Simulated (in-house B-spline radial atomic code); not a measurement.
# Db⁹⁹⁺: ionisation energy by several methods

How far do functionals differ on the ionisation energy of Db⁹⁹⁺? Each run solves Db⁹⁹⁺ and then the next ion ([He] 2s2 2p1).

The numbers are computed with in-house B-spline radial atomic code version 1 (non-relativistic, several functionals, spin-polarised, exact exchange averaged over the configuration; spherical all-electron atom at the radial basis limit), except any that are marked as measured or tabulated.

## 1. The system

```
element       : dubnium (Z = 105)
charge        : +99
electrons     : 6
configuration : [He] 2s2 2p2
nucleus       : point
```

Outer shells as boxes (Hund's rule):

[He] 2s2 2p2
```
[He] core
2s [↑↓]
2p [↑ ][↑ ][  ]
```

Where spins are not typed, each open shell is filled with up spins first.

## 2. r2SCAN0, a global hybrid

Input settings:

```ini
Z = 105
electrons = 6.0
configuration = [He] 2s2 2p2
hamiltonian = nr
method = r2scan0
spin_polarised = True
exact_exchange = averaged over the configuration
```

Launch:

```sh
$ python run_scf.py task.json out
```

One command runs all members of the session, one after another, from task.json.

From the run's result record (rounded, not every field):

```text
{
  "status": "converged",
  "scf [iteration, energy, orbital gradient]": [
    [1, -16197.5601079, 0.373],
    [2, -16197.561955, 0.00134],
    [3, -16197.5619551, 0.000673],
    [4, -16197.5619551, 0.000339],
    [5, -16197.5619551, 2.55e-06],
    [6, -16197.5619551, 8.03e-09]
  ],
  "energy [hartree]": {"total": -16197.5619551, "kinetic": 16197.3527561, "nuclear": -32731.7528948, "coulomb": 449.127008923, "exact_exchange": -26.4554196319, "xc": -85.8334056502},
  "orbitals [hartree, bohr; first row names the columns]": [
    ["name", "occ", "eps", "<r>", "<r^2>", "<1/r>", "r_max", "density_at_nucleus", "spin_orbit_zeta"],
    ["1s up", 1.0, -5342.073, 0.014362, 0.00027531, 104.57, 0.0095528, 365390.0, "-"],
    ["1s down", 1.0, -5339.1498, 0.014352, 0.0002749, 104.62, 0.0095503, 365730.0, "-"],
    ["2s up", 1.0, -1288.4858, 0.058258, 0.0039616, 25.689, 0.050654, 44075.0, "-"],
    ["2s down", 1.0, -1283.7923, 0.058367, 0.003976, 25.612, 0.050718, 43757.0, "-"],
    ["2p up", 2.0, -1276.2842, 0.048873, 0.0028704, 25.624, 0.038997, "-", 124.72]
  ],
  "sum_r [bohr^k]": {"-1": 311.731, "1": 0.2430859, "2": 0.01422862},
  "density_at_nucleus [bohr^-3]": 818953.5,
  "spin_density_at_nucleus [bohr^-3]": -18.58,
  "mass_velocity [hartree]": -9447.967,
  "darwin [hartree]": 7192.818,
  "radius_at_0.001 [bohr]": 0.2284,
  "radius_enclosing_fraction [bohr]": {"0.5": 0.03799, "0.9": 0.07706, "0.99": 0.114},
  "slater [hartree]": {
    "F0(2s up,2s up)": 15.49,
    "F0(2s up,2s down)": 15.476,
    "F0(2s up,2p up)": 16.659,
    "G1(2s up,2p up)": 9.1214,
    "F0(2s down,2s down)": 15.461,
    "F0(2s down,2p up)": 16.641,
    "F0(2p up,2p up)": 18.588,
    "F2(2p up,2p up)": 8.9759
  },
  "ionisation_energy [hartree]": 1282.35278
}
```

It took 0.18 s on 1 thread, shared host.

The run also solves the next ion with the same method; the record keeps the difference, ionisation_energy. radius_at_0.001 is where the density falls to 0.001 electrons per bohr³. Meta-GGA runs start from a PBE run whose iterations are not counted.

Radial density 4πr²n(r) and radial functions P(r) = rR(r):

| r (bohr) | 4πr²n | 2s down | 2p up |
| --- | --- | --- | --- |
| 0.000725 | 4.645 | 0.4978 | 0.0112 |
| 0.000975 | 7.971 | 0.6518 | 0.0200 |
| 0.00131 | 13.41 | 0.8445 | 0.0354 |
| 0.00177 | 22.22 | 1.0850 | 0.0631 |
| 0.00238 | 35.33 | 1.3633 | 0.1105 |
| 0.00320 | 53.73 | 1.6697 | 0.1913 |
| 0.00430 | 76.91 | 1.9716 | 0.3261 |
| 0.00579 | 101.8 | 2.2088 | 0.5470 |
| 0.00779 | 120.8 | 2.2759 | 0.8921 |
| 0.0105 | 124.3 | 2.0284 | 1.4074 |
| 0.0141 | 107.5 | 1.3213 | 2.1050 |
| 0.0190 | 79.63 | 0.0514 | 2.9656 |
| 0.0256 | 63.25 | -1.6607 | 3.8299 |
| 0.0344 | 69.46 | -3.3578 | 4.3980 |
| 0.0463 | 76.78 | -4.3596 | 4.3284 |
| 0.0623 | 57.59 | -4.0988 | 3.4580 |
| 0.0838 | 23.78 | -2.7461 | 2.0894 |
| 0.113 | 4.382 | -1.2089 | 0.8592 |
| 0.152 | 0.2880 | -0.3149 | 0.2142 |
| 0.204 | 0.004929 | -0.0416 | 0.0276 |

Clear maxima of the radial density (full grid of the record): 0.0090, 0.046 bohr.

## 3. BHandHLYP, a global hybrid

Changes to the settings of step 2:

```diff
@@ -4,3 +4,3 @@
 hamiltonian = nr
-method = r2scan0
+method = bhandhlyp
 spin_polarised = True
```

Result record:

```text
{
  "status": "converged",
  "iterations": 7,
  "energy [hartree]": {"total": -16198.1895371, "kinetic": 16197.9432982, "nuclear": -32732.3647003, "coulomb": 446.825338806, "exact_exchange": -52.9108525495, "xc": -57.682621233},
  "orbitals [hartree, bohr; first row names the columns]": [
    ["name", "occ", "eps", "<r>"],
    ["1s up", 1.0, -5346.2938, 0.014361],
    ["1s down", 1.0, -5343.5893, 0.014352],
    ["2s up", 1.0, -1289.6745, 0.058268],
    ["2s down", 1.0, -1284.9647, 0.058358],
    ["2p up", 2.0, -1277.9885, 0.048867]
  ],
  "sum_r [bohr^k]": {"-1": 311.7368, "1": 0.2430738, "2": 0.01422783},
  "ionisation_energy [hartree]": 1282.17127
}
```

It took 0.06 s on 1 thread, shared host.

## 4. PBE0, a global hybrid

Changes to the settings of step 3:

```diff
@@ -4,3 +4,3 @@
 hamiltonian = nr
-method = bhandhlyp
+method = pbe0
 spin_polarised = True
```

Result record:

```text
{
  "status": "converged",
  "iterations": 6,
  "energy [hartree]": {"total": -16197.4134691, "kinetic": 16197.2252659, "nuclear": -32731.6363583, "coulomb": 449.134249304, "exact_exchange": -26.454067461, "xc": -85.68255856},
  "orbitals [hartree, bohr; first row names the columns]": [
    ["name", "occ", "eps", "<r>"],
    ["1s up", 1.0, -5339.3751, 0.014362],
    ["1s down", 1.0, -5337.0309, 0.014355],
    ["2s up", 1.0, -1287.5303, 0.058274],
    ["2s down", 1.0, -1283.528, 0.058357],
    ["2p up", 2.0, -1275.8133, 0.048868]
  ],
  "sum_r [bohr^k]": {"-1": 311.7299, "1": 0.2430847, "2": 0.01422948},
  "ionisation_energy [hartree]": 1282.0977
}
```

Wall time 0.05 s (1 thread, shared host).

## 5. Results

| method | rung | total energy (hartree) | ΔSCF (eV) | −ε highest (eV) | ΔSCF less tabulated (eV) |
| --- | --- | --- | --- | --- | --- |
| r2SCAN0 | global hybrid | -16197.5620 | 34894.6 | 34729.5 (2p up) | -8905.4 |
| BHandHLYP | global hybrid | -16198.1895 | 34889.7 | 34775.8 (2p up) | -8910.3 |
| PBE0 | global hybrid | -16197.4135 | 34887.7 | 34716.6 (2p up) | -8912.3 |

The tabulated ionisation energy is 43800 ± 500 eV (tabulated theoretical; NIST Atomic Spectra Database). r2SCAN0 comes nearest (-8905.4 eV) and PBE0 is farthest (-8912.3 eV, 20 %). All methods miss on the same side by much the same amount, which points to something that they share. These runs lack relativity altogether, which can outweigh the gaps between the methods, so the nearest may be so by luck. These runs leave out relativity, which matters at this nuclear charge. Open shells are averaged (over orientations, and over spins where the run is restricted), while tables refer to the lowest levels.

What each method cost (CPU seconds, one thread, shared host; runs marked * also made radial tables):

| method | CPU time | miss (eV) |
| --- | --- | --- |
| PBE0 | 0.05 s | -8912.3 |
| BHandHLYP* | 0.06 s | -8910.3 |
| r2SCAN0* | 0.18 s | -8905.4 |
